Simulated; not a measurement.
# CuO: tests of the settings, part 2 of 2

The task, for CuO: test the length of the Broyden history, then test the mixing preconditioner.

DFT PBE, scalar-relativistic, plane waves, PAW. The steps go on from the part before.

### 7 The sweep of the length of the Broyden history side by side

Each run starts from the atoms' densities, without the program's better default start. The mixer is switched to Broyden's for this series.

```
length of the Broyden history  converged  SCF cycles  energy above the lowest (meV/atom)  CPU time
                            1        yes          26                                0.00      45 s
                            2        yes          17                                0.00      32 s
                            3        yes          13                                0.00      30 s
                            5        yes          13                                0.00      31 s
```

CPU times come from a shared host, so they are rough.

Residual dr2 (eV) at cycles 1, 3, 5 and 9:

```
length of the Broyden history        1        3        5        9
                            1  3.3e+01  2.9e+00  5.1e-02  1.8e-03
                            2  3.3e+01  2.9e+00  3.3e-01  3.9e-04
                            3  3.3e+01  2.9e+00  2.6e-01  1.6e-04
                            5  3.3e+01  2.9e+00  2.6e-01  1.4e-03
```

### 8 Mixing preconditioner set to none

input.yaml

```yaml
crystal:
  lattice:
    - [1.990968, -2.15355, 0.0]
    - [1.990968, 2.15355, 0.0]
    - [0.0, 0.0, 5.155928]
  atoms:
    - { symbol: Cu, position: [0.0, 0.5, 0.0] }
    - { symbol: Cu, position: [0.5, 0.0, 0.5] }
    - { symbol: O, position: [0.5, 0.5, 0.25] }
    - { symbol: O, position: [0.5, 0.5, 0.75] }
basis:
  ecutwfc: 420
kpoints:
  mp_grid: { grid: [14, 14, 8] }
hamiltonian:
  xc: pbe
scf:
  occupations: { method: gaussian, width: 0.1 }
  mixing: { preconditioner: none }
  max_iter: 120
  lower_state_search: "off"
  initial_density: { chi_scale: 0, normalization: atom }
output:
  forces: true
  stress: true
  eigenvalues: true
```

Launch:

```console
> dft run input.yaml --threads 1 --pin off --max-ram 2560MiB --backend cpu --events-out ev --progress --plain --runs-dir out
```

The program printed (excerpt; [...] marks lines left out):

```text
Warning: RAYON_NUM_THREADS=1 ignored (pool sized by the plan → 1); use --threads N
[...]
Pseudopotentials: kind: paw
Pseudopotential: Cu, paw, valence charge 19, recommended cutoff 420 eV (normal), Cu.paw
Pseudopotential: O, paw, valence charge 6, recommended cutoff 420 eV (normal), O.paw
Functional definition: PBE
[...]
Crystal: 4 atoms, lattice volume = 44.214 Å³
Basis set: ecut = 420 eV, 841 PW (Γ), exchange–correlation on 40×40×72 points (8 copies of the dense FFT grid, shifted against one another)
Bands: 30, of which v1, the nominal top of the filled ones, is band 25 counted from 1 (24 counted from 0)
Symmetry: 8 space group operations
Space group: Cccm (ITA 66), of the structure as read, at distance tolerance 3.5e-5 Å
k-points: 285 of 1568
[...]
SCF iter   1: F=—  HF=-14388.887268 eV  |F-HF|=—  |Δ(HF+E_count)|=         —  Δρ=2.99e-1  dr2=3.27e1  ethr=3.10e-3  ⟨swp⟩=4.7  Hψ=28611  notcnv=0
[...]
SCF iter  11: F=-14382.561224 eV  HF=-14382.561224 eV  |F-HF|=6.91e-11  |Δ(HF+E_count)|=   1.62e-8  Δρ=7.09e-7  dr2=1.21e-10  ethr=2.00e-10  ⟨swp⟩=5.8  Hψ=33352  notcnv=0
[...]
SCF converged after 11 iterations
Free energy (F): -14382.561224 eV
[...]
E sigma→0 (E₀):  -14382.554675 eV
Entropy (-TS):   -0.013097 eV (-3.274 meV/atom)
Fermi energy:    10.918721 eV
[...]
--- Forces (eV/Å), atoms counted from 1 ---
  atom   1  Cu     0.00000000    -0.00000000    -0.00000000
  atom   2  Cu     0.00000000    -0.00000000     0.00000000
  atom   3  O      0.00000000     0.00000000     0.00000000
  atom   4  O      0.00000000     0.00000000    -0.00000000
[...]
--- Stress (GPa, compression-positive) ---
        2.053413      -0.000000       0.000000
       -0.000000       0.948609       0.000000
        0.000000       0.000000       1.226115
  P = ⅓ Tr σ = 1.4094 GPa (14.094 kbar)
--- Band table (eV; the first three rows and the last of 285) ---
[...]
```

It took 23 s on 1 thread of Arm Neoverse V1, shared host; peak memory 0.49 GiB.

Result: -3595.6387 eV/atom at zero smearing, pressure 1.41 GPa and no gap on the mesh.

### 9 Mixing preconditioner set to kerker-dos

Changes to input.yaml since step 8:

```diff
@@ -18,3 +18,3 @@
   occupations: { method: gaussian, width: 0.1 }
-  mixing: { preconditioner: none }
+  mixing: { preconditioner: kerker_dos }
   max_iter: 120
```

Launch:

```console
> dft run input.yaml --threads 1 --pin off --max-ram 2560MiB --backend cpu --events-out ev --progress --plain --runs-dir out
```

The program printed (excerpt; [...] marks lines left out):

```text
Warning: RAYON_NUM_THREADS=1 ignored (pool sized by the plan → 1); use --threads N
[...]
Pseudopotentials: kind: paw
Pseudopotential: Cu, paw, valence charge 19, recommended cutoff 420 eV (normal), Cu.paw
Pseudopotential: O, paw, valence charge 6, recommended cutoff 420 eV (normal), O.paw
Functional definition: PBE
[...]
Crystal: 4 atoms, lattice volume = 44.214 Å³
Basis set: ecut = 420 eV, 841 PW (Γ), exchange–correlation on 40×40×72 points (8 copies of the dense FFT grid, shifted against one another)
Bands: 30, of which v1, the nominal top of the filled ones, is band 25 counted from 1 (24 counted from 0)
Symmetry: 8 space group operations
Space group: Cccm (ITA 66), of the structure as read, at distance tolerance 3.5e-5 Å
k-points: 285 of 1568
[...]
SCF iter   1: F=—  HF=-14388.887268 eV  |F-HF|=—  |Δ(HF+E_count)|=         —  Δρ=2.99e-1  dr2=3.27e1  ethr=3.10e-3  ⟨swp⟩=4.7  Hψ=28611  notcnv=0
[...]
SCF iter  13: F=-14382.561224 eV  HF=-14382.561224 eV  |F-HF|=1.11e-8  |Δ(HF+E_count)|=   6.61e-8  Δρ=6.31e-6  dr2=1.63e-8  ethr=2.00e-10  ⟨swp⟩=3.1  Hψ=32382  notcnv=0
[...]
SCF converged after 13 iterations
Free energy (F): -14382.561224 eV
[...]
E sigma→0 (E₀):  -14382.554675 eV
Entropy (-TS):   -0.013097 eV (-3.274 meV/atom)
Fermi energy:    10.918736 eV
[...]
--- Forces (eV/Å), atoms counted from 1 ---
  atom   1  Cu     0.00000000     0.00000000     0.00000000
  atom   2  Cu     0.00000000    -0.00000000     0.00000000
  atom   3  O      0.00000000     0.00000000     0.00000000
  atom   4  O      0.00000000     0.00000000    -0.00000000
[...]
--- Stress (GPa, compression-positive) ---
        2.053512      -0.000000       0.000000
       -0.000000       0.948698       0.000000
        0.000000       0.000000       1.225920
  P = ⅓ Tr σ = 1.4094 GPa (14.094 kbar)
--- Band table (eV; the first three rows and the last of 285) ---
[...]
```

Wall time 28 s (1 thread of Arm Neoverse V1, shared host); peak memory 0.49 GiB.

This run gives -3595.6387 eV/atom at zero smearing, pressure 1.41 GPa and no gap on the mesh.

### 10 Mixing preconditioner: local-kerker

Changes to input.yaml since step 9:

```diff
@@ -18,3 +18,3 @@
   occupations: { method: gaussian, width: 0.1 }
-  mixing: { preconditioner: kerker_dos }
+  mixing: { preconditioner: local_kerker }
   max_iter: 120
```

Launch:

```console
> dft run input.yaml --threads 1 --pin off --max-ram 2560MiB --backend cpu --events-out ev --progress --plain --runs-dir out
```

The program printed (excerpt; [...] marks lines left out):

```text
Warning: RAYON_NUM_THREADS=1 ignored (pool sized by the plan → 1); use --threads N
[...]
Pseudopotentials: kind: paw
Pseudopotential: Cu, paw, valence charge 19, recommended cutoff 420 eV (normal), Cu.paw
Pseudopotential: O, paw, valence charge 6, recommended cutoff 420 eV (normal), O.paw
Functional definition: PBE
[...]
Crystal: 4 atoms, lattice volume = 44.214 Å³
Basis set: ecut = 420 eV, 841 PW (Γ), exchange–correlation on 40×40×72 points (8 copies of the dense FFT grid, shifted against one another)
Bands: 30, of which v1, the nominal top of the filled ones, is band 25 counted from 1 (24 counted from 0)
Symmetry: 8 space group operations
Space group: Cccm (ITA 66), of the structure as read, at distance tolerance 3.5e-5 Å
k-points: 285 of 1568
[...]
SCF iter   1: F=—  HF=-14388.887268 eV  |F-HF|=—  |Δ(HF+E_count)|=         —  Δρ=2.99e-1  dr2=3.27e1  ethr=3.10e-3  ⟨swp⟩=4.7  Hψ=28611  notcnv=0
[...]
SCF iter  10: F=-14382.561224 eV  HF=-14382.561224 eV  |F-HF|=1.56e-10  |Δ(HF+E_count)|=   1.41e-8  Δρ=7.85e-7  dr2=2.22e-10  ethr=2.00e-10  ⟨swp⟩=4.0  Hψ=29067  notcnv=0
[...]
SCF converged after 10 iterations
Free energy (F): -14382.561224 eV
[...]
E sigma→0 (E₀):  -14382.554675 eV
Entropy (-TS):   -0.013097 eV (-3.274 meV/atom)
Fermi energy:    10.918701 eV
[...]
--- Forces (eV/Å), atoms counted from 1 ---
  atom   1  Cu     0.00000000    -0.00000000     0.00000000
  atom   2  Cu    -0.00000000    -0.00000000     0.00000000
  atom   3  O      0.00000000     0.00000000     0.00000000
  atom   4  O      0.00000000     0.00000000    -0.00000000
[...]
--- Stress (GPa, compression-positive) ---
        2.053429      -0.000000       0.000000
       -0.000000       0.948621       0.000000
        0.000000       0.000000       1.226112
  P = ⅓ Tr σ = 1.4094 GPa (14.094 kbar)
--- Band table (eV; the first three rows and the last of 285) ---
[...]
```

It took 24 s on 1 thread of Arm Neoverse V1, shared host; peak memory 0.49 GiB.

Read-out: -3595.6387 eV/atom at zero smearing, pressure 1.41 GPa and no gap on the mesh.

### 11 Mixing preconditioner set to resta

Changes to input.yaml since step 10:

```diff
@@ -18,3 +18,3 @@
   occupations: { method: gaussian, width: 0.1 }
-  mixing: { preconditioner: local_kerker }
+  mixing: { preconditioner: resta, eps_inf: 10 }
   max_iter: 120
```

Launch:

```console
> dft run input.yaml --threads 1 --pin off --max-ram 2560MiB --backend cpu --events-out ev --progress --plain --runs-dir out
```

The program printed (excerpt; [...] marks lines left out):

```text
Warning: RAYON_NUM_THREADS=1 ignored (pool sized by the plan → 1); use --threads N
[...]
Pseudopotentials: kind: paw
Pseudopotential: Cu, paw, valence charge 19, recommended cutoff 420 eV (normal), Cu.paw
Pseudopotential: O, paw, valence charge 6, recommended cutoff 420 eV (normal), O.paw
Functional definition: PBE
[...]
Crystal: 4 atoms, lattice volume = 44.214 Å³
Basis set: ecut = 420 eV, 841 PW (Γ), exchange–correlation on 40×40×72 points (8 copies of the dense FFT grid, shifted against one another)
Bands: 30, of which v1, the nominal top of the filled ones, is band 25 counted from 1 (24 counted from 0)
Symmetry: 8 space group operations
Space group: Cccm (ITA 66), of the structure as read, at distance tolerance 3.5e-5 Å
k-points: 285 of 1568
[...]
SCF iter   1: F=—  HF=-14388.887268 eV  |F-HF|=—  |Δ(HF+E_count)|=         —  Δρ=2.99e-1  dr2=3.27e1  ethr=3.10e-3  ⟨swp⟩=4.7  Hψ=28611  notcnv=0
[...]
the search or the solves at the SCF's close seem to have found levels that the self-consistency loop had missed (the run counts 3). By its estimate they hold under 1e-12 electrons; where the run keeps them, the occupations were computed again with them
[...]
SCF converged after 10 iterations
Free energy (F): -14382.561224 eV
[...]
E sigma→0 (E₀):  -14382.554675 eV
Entropy (-TS):   -0.013097 eV (-3.274 meV/atom)
Fermi energy:    10.918619 eV
[...]
--- Forces (eV/Å), atoms counted from 1 ---
  atom   1  Cu     0.00000000     0.00000000    -0.00000000
  atom   2  Cu    -0.00000000     0.00000000     0.00000000
  atom   3  O      0.00000000     0.00000000     0.00000000
  atom   4  O      0.00000000     0.00000000    -0.00000000
[...]
--- Stress (GPa, compression-positive) ---
        2.053540      -0.000000       0.000000
       -0.000000       0.948746       0.000000
        0.000000       0.000000       1.226022
  P = ⅓ Tr σ = 1.4094 GPa (14.094 kbar)
--- Band table (eV; the first three rows and the last of 285) ---
[...]
```

Wall time 26 s (1 thread of Arm Neoverse V1, shared host); peak memory 0.5 GiB.

This run gives -3595.6387 eV/atom at zero smearing, pressure 1.41 GPa and no gap on the mesh.

### 12 What the mixing preconditioner changes

All start from plain superposed atomic densities.

```
mixing preconditioner  converged  SCF cycles  energy above the lowest (meV/atom)  CPU time
                 none        yes          11                                0.00      23 s
           kerker-dos        yes          13                                0.00      28 s
         local-kerker        yes          10                                0.00      24 s
                resta        yes          10                                0.00      27 s
```

The times were taken beside other jobs on the same host; read them as orders of magnitude.

Residual dr2 (eV) at cycles 1, 3, 5 and 9:

```
mixing preconditioner        1        3        5        9
                 none  3.3e+01  4.8e+00  9.7e-02  2.2e-05
           kerker-dos  3.3e+01  4.0e+00  9.3e-02  9.3e-05
         local-kerker  3.3e+01  1.6e+00  1.3e-02  1.2e-07
                resta  3.3e+01  1.5e+00  1.9e-02  4.2e-06
```

### 13 Results

What follows sums up all 2 parts.

| quantity | value |
| --- | --- |
| fewest cycles, length of the Broyden history | 13 with 3 and 5 |
| fewest cycles, mixing preconditioner | 10 with local-kerker and resta |

**Reading.** For the length of the Broyden history, the fewest cycles, 13, come with 3 and 5; the most, 26, with 1. The converged energies agree, as they must where the state is the same. Cycles by mixing preconditioner: 10 for local-kerker and resta, up to 13 for kerker-dos. The final runs have no spin polarisation, so a magnetic state may lie lower.
